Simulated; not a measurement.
# B2O3: relaxing cell and atoms and phonons, part 3 of 4

The task, for B2O3: 4 runs in a chain (relaxing cell and atoms and phonons).

DFT PBE, scalar-relativistic, plane waves, PAW.

## (4) Zone-centre phonons at 11.3 GPa

It takes the final geometry of an earlier run.

The input, input.yaml:

```yaml
crystal:
  lattice:
    - [3.8610345774, -2.2662618596, 0.0]
    - [3.8610345774, 2.2662618596, 0.0]
    - [0.0, 0.0, 4.0972256243]
  atoms:
    - { symbol: B, position: [0.9996423042, 0.6730539417, 0.5676391012] }
    - { symbol: B, position: [0.0003576958, 0.3269460583, 0.0676391012] }
    - { symbol: B, position: [0.6730539417, 0.9996423042, 0.0676391012] }
    - { symbol: B, position: [0.3269460583, 0.0003576958, 0.5676391012] }
    - { symbol: O, position: [0.2627952682, 0.7372047318, 0.4916913872] }
    - { symbol: O, position: [0.7372047318, 0.2627952682, -0.0083086128] }
    - { symbol: O, position: [0.0687728887, 0.3367390707, 0.4228152051] }
    - { symbol: O, position: [0.9312271113, 0.6632609293, 0.9228152051] }
    - { symbol: O, position: [0.3367390707, 0.0687728887, 0.9228152051] }
    - { symbol: O, position: [0.6632609293, 0.9312271113, 0.4228152051] }
scf:
  occupations: { method: fixed }
output: {}
hamiltonian:
  xc: pbe
basis:
  ecutwfc: 600
kpoints:
  mp_grid: { grid: [6, 6, 6] }
phonons:
  method: dfpt
  dielectric: true
  eigenvectors: true
  rigid_motions: translations
  raman: true
```

Launch:

```bash
> dft run input.yaml --threads 4 --pin off --max-ram 10240MiB --backend cpu --events-out ev --progress --plain --runs-dir out
```

Log:

```text
Warning: RAYON_NUM_THREADS=4 ignored (pool sized by the plan → 4); use --threads N
Engine: dft, aarch64-unknown-linux-gnu
Pseudopotentials: kind: paw
Pseudopotential: B, paw, valence charge 3, recommended cutoff 420 eV (normal), B.paw
Pseudopotential: O, paw, valence charge 6, recommended cutoff 420 eV (normal), O.paw
Functional definition: PBE
  parameter kappa = 0.804
  parameter beta = 0.06672455060314922
  exchange = pbe_x(kappa = kappa, mu = beta*pi^2/3)
  correlation = pbe_c(beta = beta)
Crystal: 10 atoms, lattice volume = 71.702 Å³
Basis set: ecut = 600 eV, 2379 PW (Γ), exchange–correlation on 72×72×72 points (8 copies of the dense FFT grid, shifted against one another)
Bands: 34, of which v1, the nominal top of the filled ones, is band 24 counted from 1 (23 counted from 0)
Symmetry: 4 space group operations
k-points: 112 of 216 (irreducible under 1 space group operation, time reversal used)
Non-local potential: B, projectors of the file, l = 0: 2, l = 1: 2, l = 2: 1
Non-local potential: O, projectors of the file, l = 0: 2, l = 1: 2, l = 2: 1
PAW form: soft (Blöchl's): semilocal exchange-correlation on the pseudo side does not see the compensation charge
PAW one-centre angular grid: B, 110 points (default); XC on 64 Gauss nodes
PAW one-centre angular grid: O, 110 points (default); XC on 64 Gauss nodes
Initial density: superposition of atomic densities (neutral atoms: chi_scale 0, normalization atom), corrected by the library's trained network
Initial wavefunctions: pseudopotential atomic-orbital guess
Functional: x = pbe(κ = 0.804, μ = 0.2195149727645171), c = pbe(β = 0.06672455060314922)
SCF iter   1: F=—  HF=-4036.705906 eV  |F-HF|=—  |Δ(HF+E_count)|=         —  Δρ=5.81e-3  dr2=1.39e-2  ethr=1.77e-3  ⟨swp⟩=4.2  Hψ=14723  notcnv=0  defer=835
preconditioner: auto → Resta (q_TF=auto, 2.552 Å⁻¹)  ε∞=3.4  [insulator: Δε(μ)=9.024 eV  Ē_g=19.793 eV  n_scr=20 (ndim 8)  ℏωp=30.4 eV  f_vac=0.015  ε∞_Penn≈3.4]
SCF iter   2: F=—  HF=-4036.705289 eV  |F-HF|=—  |Δ(HF+E_count)|=   6.17e-4  Δρ=2.08e-3  dr2=9.90e-4  ethr=2.90e-5  ⟨swp⟩=2.0  Hψ=7529  notcnv=0  defer=896
SCF iter   3: F=—  HF=-4036.705716 eV  |F-HF|=—  |Δ(HF+E_count)|=   4.27e-4  Δρ=9.17e-4  dr2=2.34e-4  ethr=2.06e-6  ⟨swp⟩=2.8  Hψ=5908  notcnv=0  defer=896
SCF iter   4: F=—  HF=-4036.705880 eV  |F-HF|=—  |Δ(HF+E_count)|=   1.64e-4  Δρ=1.49e-4  dr2=1.02e-5  ethr=4.88e-7  ⟨swp⟩=3.0  Hψ=6093  notcnv=0  defer=896
SCF iter   5: F=—  HF=-4036.705886 eV  |F-HF|=—  |Δ(HF+E_count)|=   5.96e-6  Δρ=5.83e-5  dr2=1.79e-6  ethr=2.13e-8  ⟨swp⟩=2.0  Hψ=5481  notcnv=0  defer=634
SCF iter   6: F=—  HF=-4036.705887 eV  |F-HF|=—  |Δ(HF+E_count)|=   7.02e-7  Δρ=1.08e-5  dr2=7.41e-8  ethr=3.74e-9  ⟨swp⟩=2.0  Hψ=5340  notcnv=0  defer=485
SCF iter   7: F=—  HF=-4036.705887 eV  |F-HF|=—  |Δ(HF+E_count)|=   1.14e-7  Δρ=1.95e-6  dr2=2.75e-9  ethr=1.54e-10  ⟨swp⟩=2.0  Hψ=6029  notcnv=0  defer=485
SCF iter   8: F=—  HF=-4036.705887 eV  |F-HF|=—  |Δ(HF+E_count)|=   2.37e-9  Δρ=3.87e-7  dr2=1.06e-10  ethr=5.72e-12  ⟨swp⟩=2.1  Hψ=5141  notcnv=0  defer=485
SCF iter   9: F=-4036.705887 eV  HF=-4036.705887 eV  |F-HF|=4.55e-12  |Δ(HF+E_count)|=  1.16e-10  Δρ=7.83e-8  dr2=2.74e-12  ethr=1.00e-12  ⟨swp⟩=14.7  Hψ=23996  notcnv=0
SCF 1 converged in 9 iterations: F = -4036.705887 eV  dr2 = 2.74e-12
NSCF: frozen V_eff on 2 k-points
DFPT response loops at Γ: preconditioner auto → none (the input reference at scf.mixing.eps_inf says where Resta's filter doesn't serve); β = 0.50; Broyden in place of MSR1
── the response to a field inside a basis, on 6×6×6 k-points: an SCF that follows is theirs, and a resumed run solves both again ──
Bands: 25, of which v1, the nominal top of the filled ones, is band 24 counted from 1 (23 counted from 0)
k-points: 36 of 216 (time reversal used)
Initial density: handed on by an earlier stage of this run
Initial wavefunctions: pseudopotential atomic-orbital guess (no wavefunctions were taken with the density)
Eigensolver: Dense (36 Hₖ)
SCF iter   1: F=—  HF=-4036.676073 eV  |F-HF|=—  |Δ(HF+E_count)|=         —  Δρ=3.30e-4  dr2=8.89e-6  ethr=1.00e-1
preconditioner: auto → Resta (q_TF=auto, 2.552 Å⁻¹)  ε∞=4.0  [insulator: Δε(μ)=8.951 eV  Ē_g=17.510 eV  n_scr=20 (ndim 8)  ℏωp=30.4 eV  f_vac=0.019  ε∞_Penn≈4.0]
SCF iter   2: F=—  HF=-4036.676086 eV  |F-HF|=—  |Δ(HF+E_count)|=   1.29e-5  Δρ=1.75e-4  dr2=2.63e-6  ethr=1.85e-8
SCF iter   3: F=—  HF=-4036.676092 eV  |F-HF|=—  |Δ(HF+E_count)|=   5.43e-6  Δρ=9.58e-6  dr2=3.41e-8  ethr=5.49e-9
SCF iter   4: F=—  HF=-4036.676092 eV  |F-HF|=—  |Δ(HF+E_count)|=  9.89e-10  Δρ=3.41e-6  dr2=3.99e-9  ethr=7.10e-11
SCF iter   5: F=—  HF=-4036.676092 eV  |F-HF|=—  |Δ(HF+E_count)|=   1.89e-9  Δρ=1.05e-6  dr2=4.43e-10  ethr=8.32e-12
SCF iter   6: F=-4036.676092 eV  HF=-4036.676092 eV  |F-HF|=6.37e-12  |Δ(HF+E_count)|=  3.50e-10  Δρ=3.50e-7  dr2=4.10e-11  ethr=1.00e-12
SCF 1 converged in 6 iterations: F = -4036.676092 eV  dr2 = 4.10e-11
DFPT response loops at Γ: mixed as the last ones told, above
DFPT response loops at Γ: mixed as the last ones told, above
DFPT response loops at Γ: mixed as the last ones told, above
SCF converged after 9 iterations
Free energy (F): -4036.705887 eV
Harris-Foulkes:  -4036.705887 eV  (|F-HF|=4.55e-12)
Internal energy: -4036.705887 eV  (E = F + TS)
E sigma→0 (E₀):  -4036.705887 eV
Fermi energy:    6.427915 eV
--- Per-component energies (eV) ---
  E_band       = -84.511690
  E_kinetic    = 1270.239910
  E_local      = -2323.350073  (includes V_loc(G=0)·N_el)
  E_nonlocal   = 335.494495
  E_hartree    = 792.622048
  E_xc         = -571.842202
  E_vxc        = -718.778062  (∫ρ·V_xc dr)
  E_paw        = -1269.994423  (= ΣΔE_a)
  E_vpaw       = -233.365917  (= ΣTr[D̂ρ^β])
  E_aug_tail   = 0.003860  (compensation charges beyond the density's cutoff)
  E_ewald      = -2269.879502
  E_smearing   = -0.000000  (= −TS)
  E_closure    = -0.000000  (closes the sum)
  Σ components = -4036.705887   (vs F -4036.705887, Δ=0.00e0)
--- Band table (eV; the first three rows and the last of 112) ---
  k-point 0: bands = ["-15.8400", "-12.7966", "-12.6529", "-12.4332", "-11.4928", "-11.3569", "-3.6442", "-2.9935", "-2.8849", "-1.5819", "-1.1288", "-0.3579", "0.7724", "0.8483", "1.5968", "2.2810", "4.5885", "4.6661", "4.8420", "5.0701", "5.0792", "5.6607", "6.0576", "6.1587", "15.4334", "15.4951", "16.1511", "17.1565", "17.4640", "18.6959", "19.4176", "19.5197", "19.8727", "20.5741"]
[... 3 lines left out ...]
--- Phonons (Γ-DFPT): 9 representative perturbations + reference, on 112 of 216 k-points (Σ response iterations 33) ---
  k mesh reduced under 1 symmetry operation, with k and −k counted as one. Each operation leaves every solved perturbation unchanged. A smaller set is not considered because the run solves the response to a homogeneous field
  ASR residual: 3.252e-5 → 0.000e0 eV/Å²; symmetrization residual: 1.614e-6 eV/Å²
  ASR residual per site (eV/Å²): 9.59e-6 9.59e-6 9.59e-6 9.59e-6 3.25e-5 3.25e-5 2.52e-5 2.52e-5 2.52e-5 2.52e-5
  Γ frequencies (cm⁻¹): 0.00 0.00 0.00 315.50 319.05 334.02 375.73 469.48 524.02 557.43 586.18 597.50 668.08 704.22 728.24 805.01 831.90 837.84 871.54 875.82 881.36 886.95 928.44 969.79 1003.93 1052.88 1131.46 1196.88 1248.83 1251.44
  ε∞ (high-frequency dielectric tensor):
        3.118118    -0.000000     0.000000
       -0.000000     2.990794    -0.000000
        0.000000     0.000000     3.043249
  ε⁰ (static dielectric tensor: ions relaxed, cell fixed):
        6.116054    -0.000000     0.000000
       -0.000000     6.059722    -0.000000
        0.000000    -0.000000     6.276127
  ε⁰ − ε∞ (ionic part):
        2.997936    -0.000000     0.000000
       -0.000000     3.068928    -0.000000
        0.000000    -0.000000     3.232878
  softest optical mode at Γ: 315.50 cm⁻¹; the repairs (sum rule, projections) moved no ω² at Γ by more than (1.35 cm⁻¹)²
  Born effective charges Z* (e; rows j = field, columns β = displacement):
    site 0:
         2.80307   -0.23208   -0.13487
         0.14738    2.39061    0.05860
         0.06998    0.01431    2.47410
    site 1:
         2.80307   -0.23208    0.13487
         0.14738    2.39061   -0.05860
        -0.06998   -0.01431    2.47410
    site 2:
         2.80307    0.23208   -0.13487
        -0.14738    2.39061   -0.05860
         0.06998   -0.01431    2.47410
    site 3:
         2.80307    0.23208    0.13487
        -0.14738    2.39061    0.05860
        -0.06998    0.01431    2.47410
    site 4:
        -2.84386   -0.00000   -0.00000
        -0.00000   -1.12246   -0.05550
        -0.00000   -0.02738   -1.08792
    site 5:
        -2.84386    0.00000   -0.00000
         0.00000   -1.12246    0.05550
        -0.00000    0.02738   -1.08792
    site 6:
        -1.38114   -0.47528   -0.38473
        -0.51658   -1.82938    0.11144
        -0.24610    0.17327   -1.93015
    site 7:
        -1.38114   -0.47528    0.38473
        -0.51658   -1.82938   -0.11144
         0.24610   -0.17327   -1.93015
    site 8:
        -1.38114    0.47528   -0.38473
         0.51658   -1.82938   -0.11144
        -0.24610   -0.17327   -1.93015
    site 9:
        -1.38114    0.47528    0.38473
         0.51658   -1.82938    0.11144
         0.24610    0.17327   -1.93015
  Z* charge neutrality: 1.838e-5 e pre-enforcement
  k-mesh period / interband length: 24.6 Å / 1.07 Å = 22.95 at k = (0.0000, 0.0000, 0.0000), direct gap 9.275 eV — 14 or more, which is no proof of convergence
  Raman tensors (in the event stream and the table raman_tensors.tsv): an entry may err by 2.9e-3 Å², one of the second-order susceptibility by 3.7e-3 pm/V (basis, points and sum rule); their sum over the sites missed zero by 1.194e-4 Å² ahead of its enforcement
  optical modes at Γ without the LO–TO term, one row a degenerate level:
      ω (cm⁻¹)  modes    IR ((D/Å)²/amu)  static Raman (Å⁴/amu)  depolarisation
        315.50      1             0.2097                 6.5305           0.027
        319.05      1             0.2502                 0.0389           0.750
        334.02      1             0.1700                 4.2323           0.019
        375.73      1             0.0000                 0.1689           0.750
        469.48      1             0.2051                 0.1889           0.750
        524.02      1             2.8114                 0.5062           0.600
        557.43      1             0.0000                 0.3077           0.750
        586.18      1             0.4869                 0.0127           0.750
        597.50      1             4.5290                 0.1234           0.750
        668.08      1             0.0000                 0.0165           0.750
        704.22      1             8.9289                 0.0943           0.750
        728.24      1             1.6629                 1.0179           0.343
        805.01      1             6.3462                 1.2312           0.327
        831.90      1             0.0000                 0.7815           0.750
        837.84      1             0.0169                 0.1116           0.750
        871.54      1             0.0000                 0.1425           0.750
        875.82      1            64.1355                 0.1063           0.750
        881.36      1            16.2444                 0.9150           0.750
        886.95      1            61.8514                 1.3927           0.244
        928.44      1             0.0328                 0.1065           0.750
        969.79      1             0.0000                 1.7455           0.750
       1003.93      1            29.1370                 0.7228           0.750
       1052.88      1             0.0360                 0.0926           0.750
       1131.46      1             4.3712                 0.0019           0.750
       1196.88      1             4.6743                 1.6698           0.439
       1248.83      1             0.0000                 0.1359           0.750
       1251.44      1            49.3606                 0.3039           0.750
  optical modes at Γ + LO–TO along q̂ = [1.0000, 0.0000, 0.0000]:
      ω (cm⁻¹)  modes    IR ((D/Å)²/amu)  static Raman (Å⁴/amu)  depolarisation
        315.50      1             0.2097                 6.5305           0.027
        319.05      1             0.2502                 0.0389           0.750
        334.02      1             0.1700                 4.2323           0.019
        375.73      1             0.0000                 0.1689           0.750
        469.48      1             0.2051                 0.1889           0.750
        524.02      1             2.8114                 0.5062           0.600
        557.43      1             0.0000                 0.3077           0.750
        587.63      1             0.0651                 0.0050           0.750
        597.50      1             4.5290                 0.1234           0.750
        668.08      1             0.0000                 0.0165           0.750
        726.83      1             1.2237                 0.3457           0.750
        728.24      1             1.6629                 1.0179           0.343
        805.01      1             6.3462                 1.2312           0.327
        831.90      1             0.0000                 0.7815           0.750
        837.86      1             0.0010                 0.0992           0.750
        871.54      1             0.0000                 0.1425           0.750
        875.82      1            64.1355                 0.1063           0.750
        886.95      1            61.8514                 1.3927           0.244
        910.84      1             1.5903                 0.7786           0.750
        928.44      1             0.0328                 0.1065           0.750
        969.79      1             0.0000                 1.7455           0.750
       1052.88      1             0.0360                 0.0926           0.750
       1083.32      1             7.3018                 1.4596           0.750
       1131.46      1             4.3712                 0.0019           0.750
       1196.88      1             4.6743                 1.6698           0.439
       1248.83      1             0.0000                 0.1359           0.750
       1518.97      1            93.9928                 1.6959           0.750
  optical modes at Γ + LO–TO along q̂ = [0.0000, 1.0000, 0.0000]:
      ω (cm⁻¹)  modes    IR ((D/Å)²/amu)  static Raman (Å⁴/amu)  depolarisation
        315.50      1             0.2097                 6.5305           0.027
        320.82      1             0.0520                 0.0336           0.750
        334.02      1             0.1700                 4.2323           0.019
        375.73      1             0.0000                 0.1689           0.750
        470.34      1             0.0322                 0.1882           0.750
        524.02      1             2.8114                 0.5062           0.600
        557.43      1             0.0000                 0.3077           0.750
        586.18      1             0.4869                 0.0127           0.750
        611.56      1             0.6278                 0.1373           0.750
        668.08      1             0.0000                 0.0165           0.750
        704.22      1             8.9289                 0.0943           0.750
        728.24      1             1.6629                 1.0179           0.343
        805.01      1             6.3462                 1.2312           0.327
        831.90      1             0.0000                 0.7815           0.750
        837.84      1             0.0169                 0.1116           0.750
        871.54      1             0.0000                 0.1425           0.750
        881.36      1            16.2444                 0.9150           0.750
        886.95      1            61.8514                 1.3927           0.244
        928.41      1             0.0010                 0.0984           0.750
        969.79      1             0.0000                 1.7455           0.750
       1003.93      1            29.1370                 0.7228           0.750
       1052.63      1             0.0764                 0.0611           0.750
       1095.17      1             9.8697                 0.3909           0.750
       1196.88      1             4.6743                 1.6698           0.439
       1248.83      1             0.0000                 0.1359           0.750
       1249.44      1            62.9008                 1.4030           0.750
       1251.44      1            49.3606                 0.3039           0.750
  optical modes at Γ + LO–TO along q̂ = [0.0000, 0.0000, 1.0000]:
      ω (cm⁻¹)  modes    IR ((D/Å)²/amu)  static Raman (Å⁴/amu)  depolarisation
        316.86      1             0.0370                 7.1121           0.022
        319.05      1             0.2502                 0.0389           0.750
        335.21      1             0.0385                 3.6000           0.023
        375.73      1             0.0000                 0.1689           0.750
        469.48      1             0.2051                 0.1889           0.750
        534.55      1             0.4563                 0.4923           0.542
        557.43      1             0.0000                 0.3077           0.750
        586.18      1             0.4869                 0.0127           0.750
        597.50      1             4.5290                 0.1234           0.750
        668.08      1             0.0000                 0.0165           0.750
        704.22      1             8.9289                 0.0943           0.750
        731.11      1             0.1087                 0.9790           0.288
        811.87      1             0.1884                 1.5404           0.204
        831.90      1             0.0000                 0.7815           0.750
        837.84      1             0.0169                 0.1116           0.750
        871.54      1             0.0000                 0.1425           0.750
        875.82      1            64.1355                 0.1063           0.750
        881.36      1            16.2444                 0.9150           0.750
        928.44      1             0.0328                 0.1065           0.750
        969.79      1             0.0000                 1.7455           0.750
       1003.93      1            29.1370                 0.7228           0.750
       1052.88      1             0.0360                 0.0926           0.750
       1131.46      1             4.3712                 0.0019           0.750
       1138.36      1            20.5325                 1.6175           0.426
       1248.83      1             0.0000                 0.1359           0.750
       1251.44      1            49.3606                 0.3039           0.750
       1286.46      1            56.3644                 6.7113           0.712
```

Run time: 8 min. Hardware: 4 threads of Arm Neoverse V1, shared host; peak memory 2.1 GiB.

Optical levels at the zone centre, without the three acoustic modes and without the macroscopic field of LO modes (i: imaginary):

```csv
cm⁻¹,modes,IR intensity ((D/Å)²/amu),Raman activity (Å⁴/amu)
316,1,0.21,6.5
319,1,0.25,0.0
334,1,0.17,4.2
376,1,0.00,0.2
469,1,0.21,0.2
524,1,2.81,0.5
557,1,0.00,0.3
586,1,0.49,0.0
598,1,4.53,0.1
668,1,0.00,0.0
704,1,8.93,0.1
728,1,1.66,1.0
805,1,6.35,1.2
832,1,0.00,0.8
838,1,0.02,0.1
872,1,0.00,0.1
876,1,64.14,0.1
881,1,16.24,0.9
887,1,61.85,1.4
928,1,0.03,0.1
970,1,0.00,1.7
1004,1,29.14,0.7
1053,1,0.04,0.1
1131,1,4.37,0.0
1197,1,4.67,1.7
1249,1,0.00,0.1
1251,1,49.36,0.3
```

Displacements in the lowest optical mode (316 cm⁻¹), eigenvector over the root of the mass, scaled so that the longest move is 1.

```csv
atom,x,y,z
B1,-0.11,0.40,0.07
B2,0.11,-0.40,0.07
B3,-0.11,-0.40,0.07
B4,0.11,0.40,0.07
O5,0.00,1.00,-0.03
O6,0.00,-1.00,-0.03
O7,0.36,0.13,-0.03
O8,-0.36,-0.13,-0.03
O9,0.36,-0.13,-0.03
O10,-0.36,0.13,-0.03
```

Displacements in the highest mode (1251 cm⁻¹), eigenvector over the root of the mass, scaled so that the longest move is 1.

```csv
atom,x,y,z
B1,0.53,-0.42,-0.26
B2,0.53,-0.42,0.26
B3,0.53,0.42,-0.26
B4,0.53,0.42,0.26
O5,-1.00,0.00,0.00
O6,-1.00,0.00,0.00
O7,0.14,0.13,0.03
O8,0.14,0.13,-0.03
O9,0.14,-0.13,0.03
O10,0.14,-0.13,-0.03
```

Born effective charges (e), diagonal parts, one row a distinct site:

```csv
atom,Z*xx,Z*yy,Z*zz,mean
B1,2.80,2.39,2.47,2.56
O5,-2.84,-1.12,-1.09,-1.68
O7,-1.38,-1.83,-1.93,-1.71
```

Each polar mode adds Δε = (4.92064×10⁷/V)·S/ν² along z (S its oscillator strength in e²/amu, ν in cm⁻¹, V = 71.70 Å³):

```csv
ν (cm⁻¹),S_zz,Δε
315.5,0.0091,0.06
334.0,0.0074,0.05
524.0,0.1219,0.30
728.2,0.0721,0.09
805.0,0.2751,0.29
887.0,2.6809,2.34
1196.9,0.2026,0.10
```

The sum is 3.23; with ε∞,zz = 3.04 that makes 6.28, and the run's static tensor has 6.28.

For a wave vector along z the longitudinal modes lie at 317, 335, 535, 731, 812, 1138, 1286 cm⁻¹. The Lyddane–Sachs–Teller product Π(ν_LO/ν_TO)² = 2.06 matches ε0/ε∞ = 2.06.

Static, clamped-ion nonlinear coefficients d = χ⁽²⁾/2 (pm/V; columns xx yy zz yz xz xy):

```
x    0.0  0.0  0.0  0.0 -1.0  0.0
y    0.0  0.0  0.0 -0.6  0.0  0.0
z   -1.0 -0.6  1.1  0.0  0.0  0.0
```

(Part 3 of 4 ends here.)
